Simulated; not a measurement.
# C₈H₁₀: a spread of methods and bases, part 2 of 2

Gaussian basis; the settings change from run to run.

## 7. B3LYP/cc-pVDZ

This run has atoms shaken by 0.08 Å, high accuracy, the search for lower states set to light.

in.yaml

```yaml
crystal:
  periodic: [false, false, false]
  atoms:
    - {symbol: C, position_ang: [1.242353, -1.746863, 0.461405]}
    - {symbol: C, position_ang: [0.660332, -0.398066, -0.167938]}
    - {symbol: C, position_ang: [1.521548, 0.408698, -1.078877]}
    - {symbol: C, position_ang: [0.834827, 1.429047, -1.626775]}
    - {symbol: C, position_ang: [-0.350612, 2.148058, -1.206209]}
    - {symbol: C, position_ang: [-1.156529, 1.130326, -0.182932]}
    - {symbol: C, position_ang: [-0.688052, -0.038323, 0.432153]}
    - {symbol: C, position_ang: [-1.429541, -0.743510, 1.286628]}
    - {symbol: H, position_ang: [2.335900, -1.638758, 0.146799]}
    - {symbol: H, position_ang: [1.383963, -1.694936, 1.573704]}
    - {symbol: H, position_ang: [0.661848, -2.483399, 0.321289]}
    - {symbol: H, position_ang: [2.202533, -0.004329, -1.243847]}
    - {symbol: H, position_ang: [1.413159, 2.169380, -2.209727]}
    - {symbol: H, position_ang: [-0.817415, 2.817274, -1.540612]}
    - {symbol: H, position_ang: [-2.250954, 1.437341, 0.132297]}
    - {symbol: H, position_ang: [-2.317402, -0.315839, 1.482036]}
    - {symbol: H, position_ang: [-0.909851, -0.821732, 2.274949]}
    - {symbol: H, position_ang: [-1.719631, -1.850504, 0.982869]}
basis:
  gaussian: {orbitals: cc-pVDZ}
hamiltonian: {xc: {name: B3LYP}}
accuracy: high
scf: {lower_state_search: light}
output: {forces: true}
```

The run is started by

```sh
> dft run in.yaml --threads 2 --pin off --events-out ev --progress --plain --max-ram 32768MiB --backend cpu
```

Output:

```text
Functional definition: B3LYP
  name "B3LYP"
  cite "Stephens, Devlin, Chabalowski & Frisch, J. Phys. Chem. 98, 11623 (1994) doi:10.1021/j100096a001"
  cite "Becke, Phys. Rev. A 38, 3098 (1988) doi:10.1103/PhysRevA.38.3098"
  cite "Lee, Yang & Parr, Phys. Rev. B 37, 785 (1988) doi:10.1103/PhysRevB.37.785"
  cite "Vosko, Wilk & Nusair, Can. J. Phys. 58, 1200 (1980) doi:10.1139/p80-159"
  parameter a0 = 0.2
  parameter ax = 0.72
  parameter ac = 0.81
  exchange = (1 - a0 - ax)*slater_x + ax*b88_x + a0*exact_x
  correlation = (1 - ac)*vwn_rpa_c + ac*lyp_c
3998 factors; integrals over basis functions are off by at most 2.1e-8 eV
mean field evaluation 1: about -8439.3677 eV, gradient 6.8e1 eV
mean field evaluation 2: about -8437.4486 eV, gradient 7.3e1 eV
mean field evaluation 4: about -8451.3463 eV, gradient 5.7e0 eV
mean field evaluation 8: about -8451.7976 eV, gradient 1.1e0 eV
mean field evaluation 16: about -8451.8009 eV, gradient 1.8e-4 eV
mean field -8451.80087411 eV, -310.5979532870 hartree, gradient 6.9e-8 eV, S^2 0.000000; 0 other end points of the search recorded, 0 dependent functions left out
the calculation of the forces begins
reference -8451.80092745 eV, -310.5979552474 hartree; 29, 29 occupied and 133, 133 virtual orbitals, 3998 factors
Total energy: -8451.80092745 eV, -310.5979552474 hartree
Atom 0 at     1.242353    -1.746863     0.461405 Å, force     6.149959     9.045083     1.105568 eV/Å
Atom 1 at     0.660332    -0.398066    -0.167938 Å, force    -0.010445    -0.828033     2.569433 eV/Å
Atom 2 at     1.521548     0.408698    -1.078877 Å, force   -23.198729     6.508818     8.403587 eV/Å
Atom 3 at     0.834827     1.429047    -1.626775 Å, force    -0.673188     6.999745    -1.095111 eV/Å
Atom 4 at    -0.350612     2.148058    -1.206209 Å, force     6.081753   -18.269649     8.720724 eV/Å
Atom 5 at    -1.156529     1.130326    -0.182932 Å, force    -0.890748     3.921591    -1.342700 eV/Å
Atom 6 at    -0.688052    -0.038323     0.432153 Å, force     6.567267     5.070548    -8.749955 eV/Å
Atom 7 at    -1.429541    -0.743510     1.286628 Å, force    -0.482099    -7.254196     4.197169 eV/Å
Atom 8 at     2.335900    -1.638758     0.146799 Å, force    -1.180840    -1.623300    -0.166448 eV/Å
Atom 9 at     1.383963    -1.694936     1.573704 Å, force    -0.502739     0.421839    -0.316388 eV/Å
Atom 10 at     0.661848    -2.483399     0.321289 Å, force    -4.090868    -6.542245    -1.934828 eV/Å
Atom 11 at     2.202533    -0.004329    -1.243847 Å, force    19.875987   -10.622994    -5.455588 eV/Å
Atom 12 at     1.413159     2.169380    -2.209727 Å, force     0.313405    -0.618599    -0.772712 eV/Å
Atom 13 at    -0.817415     2.817274    -1.540612 Å, force    -6.788192    10.777204    -5.542556 eV/Å
Atom 14 at    -2.250954     1.437341     0.132297 Å, force     1.953948    -0.196558    -0.612928 eV/Å
Atom 15 at    -2.317402    -0.315839     1.482036 Å, force    -3.693977     1.887926     0.797896 eV/Å
Atom 16 at    -0.909851    -0.821732     2.274949 Å, force    -0.231528    -0.347653    -0.188468 eV/Å
Atom 17 at    -1.719631    -1.850504     0.982869 Å, force     0.801034     1.670472     0.383303 eV/Å
Dipole moment:    -0.058278    -0.159232     0.156870 e Å
```

It took 18 s on 2 threads of AMD EPYC 7R13, shared host; peak memory 1 GiB.

Largest force 25.518 eV/Å, dipole 1.11 D.

## 8. CAM-B3LYP/def2-mTZVP

Set apart from the defaults: D3(BJ) dispersion, the search for lower states set to off.

in.yaml

```yaml
crystal:
  periodic: [false, false, false]
  atoms:
    - {symbol: C, position_ang: [1.220368, -1.642543, 0.490217]}
    - {symbol: C, position_ang: [0.619779, -0.390525, -0.069008]}
    - {symbol: C, position_ang: [1.316654, 0.366850, -1.002798]}
    - {symbol: C, position_ang: [0.781959, 1.530067, -1.535056]}
    - {symbol: C, position_ang: [-0.472966, 1.951187, -1.130546]}
    - {symbol: C, position_ang: [-1.177334, 1.203256, -0.199559]}
    - {symbol: C, position_ang: [-0.651316, 0.035817, 0.340446]}
    - {symbol: C, position_ang: [-1.433005, -0.753149, 1.344183]}
    - {symbol: H, position_ang: [2.204758, -1.831085, 0.060671]}
    - {symbol: H, position_ang: [1.333454, -1.583224, 1.577035]}
    - {symbol: H, position_ang: [0.592046, -2.515219, 0.287963]}
    - {symbol: H, position_ang: [2.300757, 0.034998, -1.318039]}
    - {symbol: H, position_ang: [1.345492, 2.103189, -2.262241]}
    - {symbol: H, position_ang: [-0.905070, 2.858435, -1.536778]}
    - {symbol: H, position_ang: [-2.161799, 1.531171, 0.118656]}
    - {symbol: H, position_ang: [-2.392697, -0.279721, 1.553795]}
    - {symbol: H, position_ang: [-0.891418, -0.849452, 2.290065]}
    - {symbol: H, position_ang: [-1.629660, -1.770033, 0.991013]}
basis:
  gaussian: {orbitals: def2-mTZVP}
hamiltonian: {xc: {name: CAM-B3LYP}, dispersion: d3bj}
scf: {lower_state_search: off}
output: {forces: true}
```

Same command.

Output:

```text
Functional definition: CAM-B3LYP
  name "CAM-B3LYP"
  cite "Yanai, Tew & Handy, Chem. Phys. Lett. 393, 51 (2004) doi:10.1016/j.cplett.2004.06.011"
  cite "Iikura, Tsuneda, Yanai & Hirao, J. Chem. Phys. 115, 3540 (2001) doi:10.1063/1.1383587"
  cite "Becke, Phys. Rev. A 38, 3098 (1988) doi:10.1103/PhysRevA.38.3098"
  cite "Lee, Yang & Parr, Phys. Rev. B 37, 785 (1988) doi:10.1103/PhysRevB.37.785"
  cite "Vosko, Wilk & Nusair, Can. J. Phys. 58, 1200 (1980) doi:10.1139/p80-159"
  parameter alpha = 0.19
  parameter beta = 0.46
  parameter omega = 0.33/bohr
  parameter ac = 0.81
  # Exact exchange under (alpha + beta erf(omega r))/r, Becke's under what is left of 1/r.
  exchange = (1 - alpha - beta)*b88_x + beta*b88_x_sr(omega) + alpha*exact_x + beta*exact_x_lr(omega)
  correlation = (1 - ac)*vwn5_c + ac*lyp_c
these checks for a lower state are left out or cut short: stability, starts, cluster_reference, orbital_swaps, neighbouring_geometries, increment
1765 factors; integrals over basis functions are off by at most 1.1e-3 eV
483 factors; integrals over basis functions are off by at most 7.2e-6 eV
mean field evaluation 1: about -8446.3583 eV, gradient 6.5e1 eV
mean field evaluation 2: about -8449.4503 eV, gradient 5.4e1 eV
mean field evaluation 4: about -8456.4693 eV, gradient 3.2e0 eV
mean field evaluation 8: about -8456.7462 eV, gradient 2.9e-1 eV
mean field evaluation 16: about -8456.7464 eV, gradient 4.7e-5 eV
mean field -8456.74641351 eV, -310.7796985079 hartree, gradient 5.1e-6 eV, S^2 0.000000; 0 other end points of the search recorded, 0 dependent functions left out
the calculation of the forces begins
reference -8456.74657937 eV, -310.7797046031 hartree; 29, 29 occupied and 153, 153 virtual orbitals, 1765 factors
Total energy: -8457.12666199 eV, -310.7936723820 hartree
Atom 0 at     1.220368    -1.642543     0.490217 Å, force     0.041935    -0.140153     0.079344 eV/Å
Atom 1 at     0.619779    -0.390525    -0.069008 Å, force    -0.066467     0.151335    -0.071016 eV/Å
Atom 2 at     1.316654     0.366850    -1.002798 Å, force    -0.002155    -0.011843     0.008254 eV/Å
Atom 3 at     0.781959     1.530067    -1.535056 Å, force    -0.013945    -0.000361     0.012247 eV/Å
Atom 4 at    -0.472966     1.951187    -1.130546 Å, force     0.012717    -0.013364    -0.001664 eV/Å
Atom 5 at    -1.177334     1.203256    -0.199559 Å, force     0.000132    -0.011187     0.009337 eV/Å
Atom 6 at    -0.651316     0.035817     0.340446 Å, force     0.088656     0.099250    -0.120946 eV/Å
Atom 7 at    -1.433005    -0.753149     1.344183 Å, force    -0.063709    -0.107031     0.110301 eV/Å
Atom 8 at     2.204758    -1.831085     0.060671 Å, force    -0.060738    -0.004843     0.038620 eV/Å
Atom 9 at     1.333454    -1.583224     1.577035 Å, force     0.012007    -0.012530    -0.081265 eV/Å
Atom 10 at     0.592046    -2.515219     0.287963 Å, force     0.064222     0.052637     0.007351 eV/Å
Atom 11 at     2.300757     0.034998    -1.318039 Å, force    -0.054497     0.031023     0.006646 eV/Å
Atom 12 at     1.345492     2.103189    -2.262241 Å, force    -0.027674    -0.027930     0.036132 eV/Å
Atom 13 at    -0.905070     2.858435    -1.536778 Å, force     0.021181    -0.044963     0.019564 eV/Å
Atom 14 at    -2.161799     1.531171     0.118656 Å, force     0.056839    -0.004546    -0.026903 eV/Å
Atom 15 at    -2.392697    -0.279721     1.553795 Å, force     0.056389    -0.044961    -0.000196 eV/Å
Atom 16 at    -0.891418    -0.849452     2.290065 Å, force    -0.058234     0.013164    -0.058114 eV/Å
Atom 17 at    -1.629660    -1.770033     0.991013 Å, force    -0.006659     0.076303     0.032307 eV/Å
Dipole moment:    -0.008859    -0.100061     0.076683 e Å
Checks for a lower state left out: stability, starts, cluster_reference, orbital_swaps, neighbouring_geometries, increment
```

Run time: 6.5 s. Hardware: 2 threads of AMD EPYC 7R13, shared host; peak memory 0.58 GiB.

Largest force 0.180 eV/Å, dipole 0.61 D.

## 9. revPBE0/x2c-TZVPPall

Options: a grid of angular degree 23, D3(BJ) dispersion.

Changes to in.yaml since step 8:

```diff
@@ -22,5 +22,3 @@
 basis:
-  gaussian: {orbitals: def2-mTZVP}
-hamiltonian: {xc: {name: CAM-B3LYP}, dispersion: d3bj}
-scf: {lower_state_search: off}
-output: {forces: true}
+  gaussian: {orbitals: x2c-TZVPPall, final_grid: {core_spheres: 8, valence_spheres: 7, degree: 23}}
+hamiltonian: {xc: {name: revPBE0}, dispersion: d3bj}
```

The run is started by

```sh
> dft run in.yaml --threads 2 --pin off --events-out ev --progress --plain --max-ram 32768MiB --backend cuda --devices 0, --max-vram 18GiB
```

Output:

```text
Functional definition: revPBE0
  name "revPBE0"
  cite "Zhang & Yang, Phys. Rev. Lett. 80, 890 (1998) doi:10.1103/PhysRevLett.80.890"
  cite "Adamo & Barone, J. Chem. Phys. 110, 6158 (1999) doi:10.1063/1.478522"
  cite "Perdew, Burke & Ernzerhof, Phys. Rev. Lett. 77, 3865 (1996) doi:10.1103/PhysRevLett.77.3865"
  parameter a = 0.25
  parameter kappa = 1.245
  parameter beta = 0.06672455060314922
  exchange = (1 - a)*pbe_x(kappa = kappa, mu = beta*pi^2/3) + a*exact_x
  correlation = pbe_c(beta = beta)
2030 factors; their error is unknown
mean field evaluation 1: about -8449.3210 eV, gradient 7.3e1 eV
mean field evaluation 2: about -8446.3404 eV, gradient 7.9e1 eV
mean field evaluation 4: about -8462.1384 eV, gradient 6.3e0 eV
mean field evaluation 8: about -8462.2242 eV, gradient 8.1e-1 eV
mean field evaluation 16: about -8462.2252 eV, gradient 6.9e-5 eV
mean field -8462.22518601 eV, -310.9810396837 hartree, gradient 6.9e-5 eV, S^2 0.000000; 0 other end points of the search recorded, 0 dependent functions left out
reference -8462.22522126 eV, -310.9810409789 hartree; 29, 29 occupied and 359, 359 virtual orbitals, 2030 factors
Total energy: -8463.28628332 eV, -311.0200342904 hartree
Relativity: scalar
```

Run time: 5 s. Hardware: 1 × H100 (card shared with other runs) with 2 threads of AMD EPYC 7R13, shared host; peak host memory 0.85 GiB.

## 10. PBEsol/def2-TZVPP

Options: D4 dispersion, the search for lower states set to light.

Changes to in.yaml since step 9:

```diff
@@ -22,3 +22,5 @@
 basis:
-  gaussian: {orbitals: x2c-TZVPPall, final_grid: {core_spheres: 8, valence_spheres: 7, degree: 23}}
-hamiltonian: {xc: {name: revPBE0}, dispersion: d3bj}
+  gaussian: {orbitals: def2-TZVPP}
+hamiltonian: {xc: {name: PBEsol}, dispersion: d4}
+scf: {lower_state_search: light}
+output: {forces: true}
```

Same command.

Output:

```text
Functional definition: PBEsol
  name "PBEsol"
  cite "Perdew et al., Phys. Rev. Lett. 100, 136406 (2008) doi:10.1103/PhysRevLett.100.136406"
  cite "Perdew, Burke & Ernzerhof, Phys. Rev. Lett. 77, 3865 (1996) doi:10.1103/PhysRevLett.77.3865"
  parent pbesol
  exchange = pbesol_x
  correlation = pbesol_c
2030 factors; their error is unknown
mean field evaluation 1: about -8392.3376 eV, gradient 9.4e1 eV
mean field evaluation 2: about -8359.7622 eV, gradient 1.4e2 eV
mean field evaluation 4: about -8413.4858 eV, gradient 2.0e1 eV
mean field evaluation 8: about -8414.4658 eV, gradient 2.1e-1 eV
mean field evaluation 16: about -8414.4104 eV, gradient 7.0e-3 eV
mean field -8414.41037685 eV, -309.2238778569 hartree, gradient 2.7e-5 eV, S^2 0.000000; 0 other end points of the search recorded, 0 dependent functions left out
the calculation of the forces begins
reference -8414.41042913 eV, -309.2238797782 hartree; 29, 29 occupied and 359, 359 virtual orbitals, 2030 factors
Total energy: -8414.57984067 eV, -309.2301055377 hartree
Atom 0 at     1.220368    -1.642543     0.490217 Å, force    -0.125844     0.266000    -0.118896 eV/Å
Atom 1 at     0.619779    -0.390525    -0.069008 Å, force     0.113658    -0.241282     0.109476 eV/Å
Atom 2 at     1.316654     0.366850    -1.002798 Å, force    -0.038087     0.040041    -0.008717 eV/Å
Atom 3 at     0.781959     1.530067    -1.535056 Å, force     0.010540    -0.024478     0.015196 eV/Å
Atom 4 at    -0.472966     1.951187    -1.130546 Å, force    -0.014459    -0.019609     0.018639 eV/Å
Atom 5 at    -1.177334     1.203256    -0.199559 Å, force     0.042917     0.014305    -0.032975 eV/Å
Atom 6 at    -0.651316     0.035817     0.340446 Å, force    -0.148768    -0.153987     0.193166 eV/Å
Atom 7 at    -1.433005    -0.753149     1.344183 Å, force     0.164480     0.168035    -0.213233 eV/Å
Atom 8 at     2.204758    -1.831085     0.060671 Å, force     0.293804    -0.052080    -0.130422 eV/Å
Atom 9 at     1.333454    -1.583224     1.577035 Å, force     0.018082     0.006444     0.323309 eV/Å
Atom 10 at     0.592046    -2.515219     0.287963 Å, force    -0.192146    -0.257664    -0.043178 eV/Å
Atom 11 at     2.300757     0.034998    -1.318039 Å, force     0.326901    -0.121243    -0.098561 eV/Å
Atom 12 at     1.345492     2.103189    -2.262241 Å, force     0.184540     0.187103    -0.237140 eV/Å
Atom 13 at    -0.905070     2.858435    -1.536778 Å, force    -0.141676     0.295939    -0.132801 eV/Å
Atom 14 at    -2.161799     1.531171     0.118656 Å, force    -0.328788     0.100211     0.114647 eV/Å
Atom 15 at    -2.392697    -0.279721     1.553795 Å, force    -0.285716     0.144605     0.059264 eV/Å
Atom 16 at    -0.891418    -0.849452     2.290065 Å, force     0.164995    -0.045201     0.275367 eV/Å
Atom 17 at    -1.629660    -1.770033     0.991013 Å, force    -0.044432    -0.307141    -0.093141 eV/Å
Dipole moment:    -0.010698    -0.120809     0.092578 e Å
```

Run time: 5.5 s. Hardware: 1 × H100 (card shared with other runs) with 2 threads of AMD EPYC 7R13, shared host; peak host memory 0.88 GiB.

Largest force 0.362 eV/Å, dipole 0.73 D.

## 11. The runs in one table

```csv
level,charge,multiplicity,geometry,functions,energy (eV),time
CAM-B3LYP/aug-cc-pVDZ,0,1,relaxed,274,-8455.115,6 s
PBEsol/aug-pcseg-2,-1,2,relaxed,598,-8414.152,91 s
r2SCAN50/def2-SVPD,0,3,relaxed,240,-8443.070,70 s
PBEsol/STO-3G,0,1,"shaken, point charge",50,-8294.843,1.7 s
B97/def2-TZVP,0,1,relaxed,308,-8459.557,12 s
B3LYP/cc-pVDZ,0,1,shaken,162,-8451.801,18 s
CAM-B3LYP/def2-mTZVP,0,1,relaxed,182,-8457.127,6.5 s
revPBE0/x2c-TZVPPall,0,1,relaxed,388,-8463.286,5 s
PBEsol/def2-TZVPP,0,1,relaxed,388,-8414.580,5.5 s
```

## 12. Outcome

The summary covers parts 1 to 2.

| quantity | value |
| --- | --- |
| runs | 9 |
| quickest | PBEsol/STO-3G, 1.7 s |
| slowest | PBEsol/aug-pcseg-2, 91 s |
| spread of total energies, same state and geometry | 48.7 eV |
| dipole, same state and geometry | 0.61 to 0.73 D |

**Reading.** Run time spans a factor of 55, from PBEsol/STO-3G to PBEsol/aug-pcseg-2. The jobs differ in tasks and options as well as level. Total energies at one charge and spin differ by 49 eV between levels, so only differences within one level mean anything. At the PBE0-D4/def2-TZVP geometry and in the same state, runs without warnings or point charges leave forces up to 0.36 eV/Å (PBEsol/def2-TZVPP), against 25.5 eV/Å where the atoms were moved. At that geometry and state the dipole changes by 21 % between the lowest and highest value.
